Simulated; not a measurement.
# Li2Se: symmetry broken, then relaxed, part 2 of 4

Aim: for Li2Se, break the symmetry and see whether a relaxation comes back and disturb the structure and relax it again.

DFT PBE, scalar-relativistic, plane waves, PAW. Earlier steps stand in the parts before.

### Step 6. Relaxing from there

Input file input.yaml:

```yaml
crystal:
  lattice:
    - [0.0, -3.0025, -3.0025]
    - [-3.0025, 0.0, -3.0025]
    - [3.0025, 3.0025, -6.005]
  atoms:
    - { symbol: Li, position: [0.1183799565, 0.1309292207, 0.6225098371] }
    - { symbol: Li, position: [0.6316200435, 0.6190707793, 0.1274901629] }
    - { symbol: Li, position: [0.3800900315, 0.3689539948, 0.87084429] }
    - { symbol: Li, position: [0.8699099685, 0.8810460052, 0.37915571] }
    - { symbol: Se, position: [0.5044531545, 0.4933381103, 0.4956712446] }
    - { symbol: Se, position: [-0.0044531545, 0.0066618897, 0.0043287554] }
basis:
  ecutwfc: 420
kpoints:
  mp_grid: { grid: [6, 6, 6] }
hamiltonian:
  xc: pbe
scf:
  occupations: { method: gaussian, width: 0.05 }
output:
  forces: true
  stress: true
  eigenvalues: true
relax:
  adjacent_minimum: "off"
  f_tol: 0.01
  max_steps: 80
  cell: { stress_tol: 0.1 }
```

Started as:

```sh
> dft run input.yaml --threads 1 --pin off --max-ram 2560MiB --backend cpu --events-out ev --progress --plain --runs-dir out
```

Standard output:

```text
Warning: RAYON_NUM_THREADS=1 ignored (pool sized by the plan → 1); use --threads N
Engine: dft, aarch64-unknown-linux-gnu
Pseudopotentials: kind: paw
Pseudopotential: Li, paw, valence charge 3, recommended cutoff 420 eV (normal), Li.paw
Pseudopotential: Se, paw, valence charge 16, recommended cutoff 420 eV (normal), Se.paw
Functional definition: PBE
  parameter kappa = 0.804
  parameter beta = 0.06672455060314922
  exchange = pbe_x(kappa = kappa, mu = beta*pi^2/3)
  correlation = pbe_c(beta = beta)
Crystal: 6 atoms, lattice volume = 108.270 Å³
Basis set: ecut = 420 eV, 2123 PW (Γ), exchange–correlation on 60×60×100 points (8 copies of the dense FFT grid, shifted against one another)
Bands: 28, of which v1, the nominal top of the filled ones, is band 22 counted from 1 (21 counted from 0)
Symmetry: 1 space group operations
Space group: P1 (ITA 1), of the structure as read, at distance tolerance 4.8e-5 Å
k-points: 112 of 216 (time reversal used)
Non-local potential: Li, projectors of the file, l = 0: 3, l = 1: 2, l = 2: 1
Non-local potential: Se, projectors of the file, l = 0: 2, l = 1: 2, l = 2: 3, l = 3: 1
PAW form: soft (Blöchl's): semilocal exchange-correlation on the pseudo side does not see the compensation charge
PAW one-centre angular grid: Li, 110 points (default); XC on 64 Gauss nodes
PAW one-centre angular grid: Se, 590 points (default); XC on 64 Gauss nodes
Initial density: superposition of atomic densities (neutral atoms: chi_scale 0, normalization atom), corrected by the library's trained network
Initial wavefunctions: pseudopotential atomic-orbital guess
Functional: x = pbe(κ = 0.804, μ = 0.2195149727645171), c = pbe(β = 0.06672455060314922)
SCF iter   1: F=—  HF=-11764.512513 eV  |F-HF|=—  |Δ(HF+E_count)|=         —  Δρ=4.65e-4  dr2=2.54e-4  ethr=1.77e-3  ⟨swp⟩=5.9  Hψ=12883  notcnv=0  defer=1
preconditioner: auto → Resta (q_TF=auto, 2.348 Å⁻¹)  ε∞=3.1  [insulator: Δε(μ)=2.963 eV  Ē_g=9.821 eV  σ=0.050 eV  W_gap=1.00  n_scr=28 (ndim 8)  ℏωp=14.3 eV  f_vac=0.048  D(μ)=0.00/eV (n_scr^D=0)  ε∞_Penn≈3.1]
SCF iter   2: F=—  HF=-11764.511988 eV  |F-HF|=—  |Δ(HF+E_count)|=   5.25e-4  Δρ=2.96e-4  dr2=1.41e-4  ethr=5.77e-7  ⟨swp⟩=2.0  Hψ=6499  notcnv=0  defer=3
SCF iter   3: F=—  HF=-11764.511943 eV  |F-HF|=—  |Δ(HF+E_count)|=   4.52e-5  Δρ=1.89e-4  dr2=5.17e-5  ethr=3.21e-7  ⟨swp⟩=3.0  Hψ=5450  notcnv=0  defer=3
SCF iter   4: F=—  HF=-11764.511879 eV  |F-HF|=—  |Δ(HF+E_count)|=   6.33e-5  Δρ=8.29e-5  dr2=5.83e-6  ethr=1.17e-7  ⟨swp⟩=3.0  Hψ=4992  notcnv=0  defer=3
SCF iter   5: F=—  HF=-11764.511899 eV  |F-HF|=—  |Δ(HF+E_count)|=   1.92e-5  Δρ=7.52e-5  dr2=8.48e-6  ethr=1.32e-8  ⟨swp⟩=2.0  Hψ=5435  notcnv=0  defer=3
SCF iter   6: F=—  HF=-11764.511895 eV  |F-HF|=—  |Δ(HF+E_count)|=   3.38e-6  Δρ=2.73e-5  dr2=1.15e-6  ethr=1.32e-8  ⟨swp⟩=3.0  Hψ=5039  notcnv=0  defer=3
SCF iter   7: F=-11764.511895 eV  HF=-11764.511895 eV  |F-HF|=8.88e-8  |Δ(HF+E_count)|=   4.93e-7  Δρ=7.06e-6  dr2=8.21e-8  ethr=2.27e-10  ⟨swp⟩=5.3  Hψ=13884  notcnv=0
SCF 1 converged in 7 iterations: F = -11764.511895 eV  dr2 = 8.21e-8
relax step   1: F+E_penalty+E_count = -11764.51189461 eV  Δ(F+E_penalty+E_count) = +0.000e0 eV  max|allowed force component| = 2.023e-1 eV/Å  Δτ_max = 0.0000 Å  P = +0.088 GPa  Ω = 108.270 Å³  (7 SCF iters, dr2 threshold 1.00e-7 eV, accepted)
Crystal: 6 atoms, lattice volume = 108.029 Å³
Basis set: ecut = 420 eV, 2125 PW (Γ), exchange–correlation on 60×60×100 points (8 copies of the dense FFT grid, shifted against one another)
Initial density: handed on by an earlier stage of this run
Initial wavefunctions: those handed on with the density
iter 1 solved again at ethr=2.80e-5 eV; its pass at ethr=3.10e-3 eV (dr2=1.23e-2 eV) is discarded
SCF iter   1: F=—  HF=-11764.525954 eV  |F-HF|=—  |Δ(HF+E_count)|=         —  Δρ=6.15e-3  dr2=1.26e-2  ethr=2.80e-5  ⟨swp⟩=1.2  Hψ=13788  notcnv=0
preconditioner: auto → Resta (q_TF=auto, 2.349 Å⁻¹)  ε∞=3.1  [insulator: Δε(μ)=2.960 eV  Ē_g=9.829 eV  σ=0.050 eV  W_gap=1.00  n_scr=28 (ndim 8)  ℏωp=14.3 eV  f_vac=0.046  D(μ)=0.00/eV (n_scr^D=0)  ε∞_Penn≈3.1]
SCF iter   2: F=—  HF=-11764.526092 eV  |F-HF|=—  |Δ(HF+E_count)|=   1.37e-4  Δρ=3.22e-3  dr2=3.58e-3  ethr=2.80e-5  ⟨swp⟩=1.0  Hψ=3136  notcnv=0
SCF iter   3: F=—  HF=-11764.526332 eV  |F-HF|=—  |Δ(HF+E_count)|=   2.41e-4  Δρ=1.90e-4  dr2=5.00e-5  ethr=8.13e-6  ⟨swp⟩=2.0  Hψ=3737  notcnv=0
SCF iter   4: F=—  HF=-11764.526250 eV  |F-HF|=—  |Δ(HF+E_count)|=   8.25e-5  Δρ=7.75e-5  dr2=6.09e-6  ethr=1.14e-7  ⟨swp⟩=2.0  Hψ=5600  notcnv=0
SCF iter   5: F=—  HF=-11764.526250 eV  |F-HF|=—  |Δ(HF+E_count)|=   1.15e-8  Δρ=3.36e-5  dr2=9.62e-7  ethr=1.38e-8  ⟨swp⟩=2.0  Hψ=5600  notcnv=0
SCF iter   6: F=-11764.526251 eV  HF=-11764.526251 eV  |F-HF|=4.31e-8  |Δ(HF+E_count)|=   8.34e-7  Δρ=6.83e-6  dr2=8.12e-8  ethr=1.36e-9  ⟨swp⟩=5.4  Hψ=13586  notcnv=0
SCF 2 converged in 6 iterations: F = -11764.526251 eV  dr2 = 8.12e-8
relax step   2: F+E_penalty+E_count = -11764.52625079 eV  Δ(F+E_penalty+E_count) = -1.436e-2 eV  max|allowed force component| = 1.025e-1 eV/Å  Δτ_max = 0.0635 Å  P = +0.109 GPa  Ω = 108.029 Å³  energy of the carried Pulay correction = +5.426e-6 eV  (6 SCF iters, dr2 threshold 6.00e-7 eV, accepted)
Crystal: 6 atoms, lattice volume = 108.269 Å³
Basis set: ecut = 420 eV, 2127 PW (Γ), exchange–correlation on 60×60×100 points (8 copies of the dense FFT grid, shifted against one another)
iter 1 solved again at ethr=3.83e-6 eV; its pass at ethr=3.10e-3 eV (dr2=1.69e-3 eV) is discarded
SCF iter   1: F=—  HF=-11764.531843 eV  |F-HF|=—  |Δ(HF+E_count)|=         —  Δρ=2.41e-3  dr2=1.76e-3  ethr=3.83e-6  ⟨swp⟩=2.0  Hψ=13525  notcnv=0
preconditioner: auto → Resta (q_TF=auto, 2.348 Å⁻¹)  ε∞=3.1  [insulator: Δε(μ)=2.977 eV  Ē_g=9.825 eV  σ=0.050 eV  W_gap=1.00  n_scr=28 (ndim 8)  ℏωp=14.3 eV  f_vac=0.047  D(μ)=0.00/eV (n_scr^D=0)  ε∞_Penn≈3.1]
SCF iter   2: F=—  HF=-11764.531936 eV  |F-HF|=—  |Δ(HF+E_count)|=   9.33e-5  Δρ=1.26e-3  dr2=4.37e-4  ethr=3.83e-6  ⟨swp⟩=1.6  Hψ=3229  notcnv=0
SCF iter   3: F=—  HF=-11764.531897 eV  |F-HF|=—  |Δ(HF+E_count)|=   3.91e-5  Δρ=1.08e-4  dr2=1.12e-5  ethr=9.94e-7  ⟨swp⟩=2.0  Hψ=3434  notcnv=0
SCF iter   4: F=—  HF=-11764.531899 eV  |F-HF|=—  |Δ(HF+E_count)|=   1.34e-6  Δρ=3.15e-5  dr2=8.98e-7  ethr=2.55e-8  ⟨swp⟩=2.0  Hψ=5600  notcnv=0
SCF iter   5: F=-11764.531899 eV  HF=-11764.531899 eV  |F-HF|=4.13e-8  |Δ(HF+E_count)|=   6.40e-8  Δρ=1.36e-5  dr2=1.80e-7  ethr=1.36e-9  ⟨swp⟩=5.2  Hψ=13567  notcnv=0
SCF 3 converged in 5 iterations: F = -11764.531899 eV  dr2 = 1.80e-7
relax step   3: F+E_penalty+E_count = -11764.53189874 eV  Δ(F+E_penalty+E_count) = -5.648e-3 eV  max|allowed force component| = 2.979e-3 eV/Å  Δτ_max = 0.0263 Å  P = +0.025 GPa  Ω = 108.269 Å³  energy of the carried Pulay correction = +3.147e-8 eV  (5 SCF iters, dr2 threshold 6.00e-7 eV, accepted)
Initial wavefunctions: pseudopotential atomic-orbital guess (no wavefunctions were taken with the density)
iter 1 solved again at ethr=4.12e-7 eV; its pass at ethr=3.10e-3 eV (dr2=1.81e-4 eV) is discarded
SCF iter   1: F=—  HF=-11764.531778 eV  |F-HF|=—  |Δ(HF+E_count)|=         —  Δρ=8.24e-5  dr2=3.19e-7  ethr=4.12e-7  ⟨swp⟩=2.6  Hψ=18474  notcnv=0
preconditioner: auto → Resta (q_TF=auto, 2.348 Å⁻¹)  ε∞=3.1  [insulator: Δε(μ)=2.979 eV  Ē_g=9.825 eV  σ=0.050 eV  W_gap=1.00  n_scr=28 (ndim 8)  ℏωp=14.3 eV  f_vac=0.047  D(μ)=0.00/eV (n_scr^D=0)  ε∞_Penn≈3.1]
SCF iter   2: F=—  HF=-11764.531838 eV  |F-HF|=—  |Δ(HF+E_count)|=   5.96e-5  Δρ=4.18e-5  dr2=1.07e-7  ethr=7.25e-10  ⟨swp⟩=2.1  Hψ=5608  notcnv=0
SCF iter   3: F=—  HF=-11764.531897 eV  |F-HF|=—  |Δ(HF+E_count)|=   5.86e-5  Δρ=6.24e-6  dr2=1.41e-8  ethr=2.43e-10  ⟨swp⟩=2.0  Hψ=3854  notcnv=0
SCF iter   4: F=—  HF=-11764.531897 eV  |F-HF|=—  |Δ(HF+E_count)|=   8.92e-7  Δρ=2.66e-6  dr2=1.43e-9  ethr=3.19e-11  ⟨swp⟩=2.0  Hψ=5591  notcnv=0
SCF iter   5: F=-11764.531898 eV  HF=-11764.531898 eV  |F-HF|=3.19e-9  |Δ(HF+E_count)|=   2.16e-7  Δρ=3.89e-7  dr2=1.36e-10  ethr=1.00e-12  ⟨swp⟩=4.2  Hψ=11274  notcnv=0
SCF 4 converged in 5 iterations: F = -11764.531898 eV  dr2 = 1.36e-10
relax step   4: F+E_penalty+E_count = -11764.53189769 eV  Δ(F+E_penalty+E_count) = +1.057e-6 eV  max|allowed force component| = 3.051e-3 eV/Å  Δτ_max = 0.0000 Å  P = +0.025 GPa  Ω = 108.269 Å³  stress off target by 5.71e-2 GPa  SCF on the basis re-selected at this cell (its energy is not comparable with the rows above)  (5 SCF iters)
basis re-selected at this cell: Δ(F+E_penalty+E_count) = +1.057e-6 eV, ΔP = +0.000 GPa vs the last step (what re-selecting the basis moved, of the pressure what is left beyond the Pulay correction that the steps carried, after the strain that the cell walked since its last selection, with what the two solves' SCF thresholds leave and, on support functions, any second-order correction that the steps lacked; it is no measure of the basis error at this ecutwfc). This SCF's stress stands 5.71e-2 GPa from its target on what of the cell is left free (relax.cell.stress_tol is 1.00e-1 GPa) and its largest allowed force component is 3.05e-3 eV/Å (relax.f_tol is 1.00e-2 eV/Å): within both
SCF converged after 5 iterations
Free energy (F): -11764.531898 eV
Harris-Foulkes:  -11764.531898 eV  (|F-HF|=3.19e-9)
Internal energy: -11764.531898 eV  (E = F + TS)
E sigma→0 (E₀):  -11764.531898 eV
Fermi energy:    4.897030 eV
--- Per-component energies (eV) ---
  E_band       = -1180.300402
  E_kinetic    = 328.366095
  E_local      = -6040.474999  (includes V_loc(G=0)·N_el)
  E_nonlocal   = -1325.727428
  E_hartree    = 2862.211752
  E_xc         = -254.237702
  E_vxc        = -255.537317  (∫ρ·V_xc dr)
  E_paw        = -3905.982320  (= ΣΔE_a)
  E_vpaw       = 388.650459  (= ΣTr[D̂ρ^β])
  E_aug_tail   = -0.000871  (compensation charges beyond the density's cutoff)
  E_ewald      = -3428.686425
  E_smearing   = -0.000000  (= −TS)
  E_closure    = 0.000000  (closes the sum)
  Σ components = -11764.531898   (vs F -11764.531898, Δ=0.00e0)
--- Forces (eV/Å), atoms counted from 1 ---
  atom   1  Li    -0.00004927    -0.00097097     0.00183726
  atom   2  Li    -0.00180453    -0.00107472    -0.00033055
  atom   3  Li    -0.00174986    -0.00152423     0.00136259
  atom   4  Li     0.00122103     0.00097255     0.00014970
  atom   5  Se    -0.00066830     0.00208789    -0.00097874
  atom   6  Se     0.00305086     0.00050958    -0.00204036
  max |Σ_I F_I| component: 1.07e-7 eV/Å
--- Stress (GPa, compression-positive) ---
        0.024855      -0.001272      -0.003148
       -0.001272       0.025571      -0.032323
       -0.003148      -0.032323       0.023894
  P = ⅓ Tr σ = 0.0248 GPa (0.248 kbar)
--- Band table (eV; the first three rows and the last of 112) ---
  k-point 0: bands = ["-42.1811", "-42.1806", "-42.1805", "-42.1795", "-42.1792", "-42.1791", "-42.1764", "-42.1764", "-42.1750", "-42.1750", "-41.2930", "-41.2807", "-41.2796", "-41.2691", "-7.9865", "-7.6229", "0.5071", "2.8790", "2.8802", "3.4039", "3.4060", "3.4082", "6.7864", "8.5074", "9.0278", "9.0344", "9.0410", "9.3680"]
  k-point 1: bands = ["-42.1811", "-42.1806", "-42.1805", "-42.1795", "-42.1792", "-42.1791", "-42.1764", "-42.1764", "-42.1750", "-42.1750", "-41.2926", "-41.2834", "-41.2769", "-41.2694", "-7.9645", "-7.6500", "0.6453", "2.9082", "2.9095", "3.0841", "3.3610", "3.3636", "7.0404", "8.4365", "9.1374", "9.1454", "9.2015", "9.4204"]
  k-point 2: bands = ["-42.1810", "-42.1806", "-42.1805", "-42.1796", "-42.1792", "-42.1791", "-42.1764", "-42.1764", "-42.1750", "-42.1750", "-41.2913", "-41.2865", "-41.2742", "-41.2704", "-7.9029", "-7.7217", "1.0432", "2.3874", "2.9915", "2.9930", "3.2509", "3.2532", "7.5153", "8.2358", "9.3903", "9.3977", "9.5356", "9.5401"]
  k-point 111: bands = ["-42.1815", "-42.1807", "-42.1804", "-42.1801", "-42.1793", "-42.1790", "-42.1764", "-42.1764", "-42.1750", "-42.1750", "-41.2836", "-41.2827", "-41.2772", "-41.2764", "-7.5713", "-7.5694", "0.9784", "0.9801", "2.0373", "2.0392", "2.3727", "2.3751", "7.8224", "7.8243", "10.5409", "10.5425", "10.7705", "10.7729"]
--- Relaxed structure (3 steps of the walk, 3 accepted, 1 SCFs on fresh bases) ---
  F+E_penalty+E_count = -11764.53189769 eV   max|allowed force component| = 3.051e-3 eV/Å   (the final SCF, on the basis selected at the relaxed cell)
  cell:  # Å, volume = 108.2688 Å³
    - [-0.00019449576295188167, -3.0042484023194698, -3.004349859384772]
    - [-3.002707739165333, -0.0017794306996692922, -3.002764924448055]
    - [3.0020037016121055, 2.9987895599560903, -6.003046380643213]
  atoms:
    - { symbol: Li, position: [0.12510591334421423, 0.12518487040142845, 0.6249812194668147] }
    - { symbol: Li, position: [0.6247856454690079, 0.6249878719290778, 0.1250242740238538] }
    - { symbol: Li, position: [0.37484301958999966, 0.374854142202495, 0.8751660394316474] }
    - { symbol: Li, position: [0.875224240878143, 0.8749463688426832, 0.3749667037500804] }
    - { symbol: Se, position: [0.5002383337211905, 0.4999232265037422, 0.499953748272016] }
    - { symbol: Se, position: [-0.00019715300255541878, 0.00010352012057297916, -9.198494441229508e-5] }
```

Wall time 2.1 min (1 thread of Arm Neoverse V1, shared host); peak memory 0.54 GiB.

The steps of the relaxation:

| step | E - E(step 1) (eV/cell) | largest force component (eV/Å) | pressure (GPa) | volume (Å³) |
| --- | --- | --- | --- | --- |
| 1 | 0.0000 | 0.2023 | 0.09 | 108.27 |
| 2 | -0.0144 | 0.1025 | 0.11 | 108.03 |
| 3 | -0.0200 | 0.0030 | 0.02 | 108.27 |
| 4 | -0.0200 | 0.0031 | 0.02 | 108.27 |

Step 1 is the start. Step 4 repeats the geometry before it on a plane-wave basis chosen anew for that cell, so its energy need not be comparable with the rows above.

|  | before | after | change |
| --- | --- | --- | --- |
| a (Å) | 4.246 | 4.249 | +0.1 % |
| b (Å) | 4.246 | 4.247 | 0.0 % |
| c (Å) | 7.355 | 7.351 | 0.0 % |
| α (°) | 73.22 | 73.23 | 0.0 % |
| β (°) | 73.22 | 73.20 | 0.0 % |
| γ (°) | 60.00 | 59.98 | 0.0 % |
| volume (Å³/atom) | 18.05 | 18.04 | 0.0 % |
| shortest distance (Å) | 2.527 | 2.599 | +2.8 % |
| space group (0.01 Å) | P1 | Fm-3m | changed |

### Step 7. Variant: ecutwfc 600 eV

Input file input.yaml:

```yaml
crystal:
  lattice:
    - [-0.0001944958, -3.0042484023, -3.0043498594]
    - [-3.0027077392, -0.0017794307, -3.0027649244]
    - [3.0020037016, 2.99878956, -6.0030463806]
  atoms:
    - { symbol: Li, position: [0.1251059133, 0.1251848704, 0.6249812195] }
    - { symbol: Li, position: [0.6247856455, 0.6249878719, 0.125024274] }
    - { symbol: Li, position: [0.3748430196, 0.3748541422, 0.8751660394] }
    - { symbol: Li, position: [0.8752242409, 0.8749463688, 0.3749667038] }
    - { symbol: Se, position: [0.5002383337, 0.4999232265, 0.4999537483] }
    - { symbol: Se, position: [-0.000197153, 0.0001035201, -9.19849e-05] }
basis:
  ecutwfc: "600 eV"
kpoints:
  mp_grid: { grid: [6, 6, 6] }
hamiltonian:
  xc: pbe
scf:
  occupations: { method: gaussian, width: 0.05 }
output:
  forces: true
  eigenvalues: true
  stress: true
```

Started as:

```sh
> dft run input.yaml --threads 1 --pin off --max-ram 2560MiB --backend cpu --events-out ev --progress --plain --runs-dir out
```

Standard output:

```text
Warning: RAYON_NUM_THREADS=1 ignored (pool sized by the plan → 1); use --threads N
[... 9 set-up lines as earlier in the session ...]
Crystal: 6 atoms, lattice volume = 108.269 Å³
Basis set: ecut = 600 eV, 3611 PW (Γ), exchange–correlation on 72×72×120 points (8 copies of the dense FFT grid, shifted against one another)
Bands: 28, of which v1, the nominal top of the filled ones, is band 22 counted from 1 (21 counted from 0)
[... 2 set-up lines as earlier in the session ...]
k-points: 112 of 216 (time reversal used)
[... 8 set-up lines as earlier in the session ...]
SCF iter   1: F=—  HF=-11764.533620 eV  |F-HF|=—  |Δ(HF+E_count)|=         —  Δρ=4.72e-4  dr2=2.46e-4  ethr=1.77e-3  ⟨swp⟩=5.9  Hψ=12658  notcnv=0
preconditioner: auto → Resta (q_TF=auto, 2.348 Å⁻¹)  ε∞=3.1  [insulator: Δε(μ)=2.982 eV  Ē_g=9.827 eV  σ=0.050 eV  W_gap=1.00  n_scr=28 (ndim 8)  ℏωp=14.3 eV  f_vac=0.048  D(μ)=0.00/eV (n_scr^D=0)  ε∞_Penn≈3.1]
SCF iter   2: F=—  HF=-11764.533098 eV  |F-HF|=—  |Δ(HF+E_count)|=   5.22e-4  Δρ=2.92e-4  dr2=1.34e-4  ethr=5.59e-7  ⟨swp⟩=2.1  Hψ=6510  notcnv=0  defer=1
SCF iter   3: F=—  HF=-11764.533056 eV  |F-HF|=—  |Δ(HF+E_count)|=   4.23e-5  Δρ=1.89e-4  dr2=4.84e-5  ethr=3.06e-7  ⟨swp⟩=3.0  Hψ=5434  notcnv=0
automatic band count: iteration 3 solves 27 bands in place of 28: the levels show a gap, and the empty bands left out lie too high to hold charge; the band table lists the bands solved (type scf.n_extra_bands for more)
SCF iter   4: F=—  HF=-11764.533053 eV  |F-HF|=—  |Δ(HF+E_count)|=   2.31e-6  Δρ=5.75e-5  dr2=2.21e-6  ethr=1.10e-7  ⟨swp⟩=2.0  Hψ=5434  notcnv=0
SCF iter   5: F=—  HF=-11764.533061 eV  |F-HF|=—  |Δ(HF+E_count)|=   7.46e-6  Δρ=4.32e-5  dr2=2.53e-6  ethr=5.02e-9  ⟨swp⟩=3.0  Hψ=5434  notcnv=0
SCF iter   6: F=—  HF=-11764.533060 eV  |F-HF|=—  |Δ(HF+E_count)|=   9.40e-7  Δρ=9.21e-6  dr2=1.29e-7  ethr=5.02e-9  ⟨swp⟩=2.3  Hψ=5246  notcnv=0
SCF iter   7: F=-11764.533060 eV  HF=-11764.533060 eV  |F-HF|=1.12e-9  |Δ(HF+E_count)|=   3.57e-8  Δρ=7.18e-7  dr2=1.01e-9  ethr=2.27e-10  ⟨swp⟩=5.7  Hψ=10960  notcnv=0
SCF 1 converged in 7 iterations: F = -11764.533060 eV  dr2 = 1.01e-9
SCF converged after 7 iterations
Free energy (F): -11764.533060 eV
Harris-Foulkes:  -11764.533060 eV  (|F-HF|=1.12e-9)
Internal energy: -11764.533060 eV  (E = F + TS)
E sigma→0 (E₀):  -11764.533060 eV
Fermi energy:    4.896891 eV
--- Per-component energies (eV) ---
  E_band       = -1180.365061
  E_kinetic    = 328.350460
  E_local      = -6040.512957  (includes V_loc(G=0)·N_el)
  E_nonlocal   = -1325.626146
  E_hartree    = 2862.252301
  E_xc         = -254.234376
  E_vxc        = -255.532876  (∫ρ·V_xc dr)
  E_paw        = -3906.075464  (= ΣΔE_a)
  E_vpaw       = 388.451170  (= ΣTr[D̂ρ^β])
  E_aug_tail   = -0.000452  (compensation charges beyond the density's cutoff)
  E_ewald      = -3428.686425
  E_smearing   = -0.000000  (= −TS)
  E_closure    = 0.000000  (closes the sum)
  Σ components = -11764.533060   (vs F -11764.533060, Δ=0.00e0)
--- Forces (eV/Å), atoms counted from 1 ---
  atom   1  Li    -0.00005230    -0.00097386     0.00183991
  atom   2  Li    -0.00180466    -0.00107539    -0.00032933
  atom   3  Li    -0.00174724    -0.00152156     0.00136016
  atom   4  Li     0.00122144     0.00097316     0.00014857
  atom   5  Se    -0.00066643     0.00208970    -0.00098017
  atom   6  Se     0.00304936     0.00050801    -0.00203924
  max |Σ_I F_I| component: 1.66e-7 eV/Å
--- Stress (GPa, compression-positive) ---
        0.024396      -0.001288      -0.003131
       -0.001288       0.025111      -0.032308
       -0.003131      -0.032308       0.023436
  P = ⅓ Tr σ = 0.0243 GPa (0.243 kbar)
--- Band table (eV; the first three rows and the last of 112) ---
  k-point 0: bands = ["-42.1841", "-42.1836", "-42.1835", "-42.1825", "-42.1822", "-42.1821", "-42.1794", "-42.1794", "-42.1780", "-42.1780", "-41.2934", "-41.2811", "-41.2800", "-41.2696", "-7.9866", "-7.6229", "0.5070", "2.8790", "2.8801", "3.4038", "3.4060", "3.4081", "6.7862", "8.5072", "9.0275", "9.0341", "9.0408"]
  k-point 1: bands = ["-42.1841", "-42.1836", "-42.1835", "-42.1825", "-42.1822", "-42.1821", "-42.1794", "-42.1794", "-42.1780", "-42.1780", "-41.2930", "-41.2838", "-41.2774", "-41.2699", "-7.9646", "-7.6500", "0.6452", "2.9082", "2.9094", "3.0840", "3.3609", "3.3635", "7.0403", "8.4362", "9.1371", "9.1451", "9.2012"]
  k-point 2: bands = ["-42.1840", "-42.1836", "-42.1835", "-42.1826", "-42.1822", "-42.1821", "-42.1794", "-42.1794", "-42.1780", "-42.1780", "-41.2917", "-41.2869", "-41.2747", "-41.2708", "-7.9030", "-7.7218", "1.0431", "2.3873", "2.9914", "2.9929", "3.2508", "3.2531", "7.5152", "8.2356", "9.3900", "9.3974", "9.5353"]
  k-point 111: bands = ["-42.1845", "-42.1837", "-42.1834", "-42.1831", "-42.1823", "-42.1820", "-42.1794", "-42.1794", "-42.1780", "-42.1780", "-41.2840", "-41.2831", "-41.2777", "-41.2768", "-7.5713", "-7.5694", "0.9783", "0.9800", "2.0372", "2.0391", "2.3726", "2.3750", "7.8221", "7.8241", "10.5407", "10.5423", "10.7703"]
```

Run time: 40 s. Hardware: 1 thread of Arm Neoverse V1, shared host; peak memory 0.67 GiB.

| run | ending | energy change | pressure (GPa) | gap (eV) | force (eV/Å) | cycles | time |
| --- | --- | --- | --- | --- | --- | --- | --- |
| step 6 | converged | 0 | 0.0 | 2.98 | 0.00 | - | 2.1 min |
| variant | converged | -0.2 meV/atom | 0.0 | 2.98 | 0.00 | 7 | 40 s |

Changing the cutoff hardly moves the energy: -0.2 meV/atom.

(Continued in part 3 of 4.)
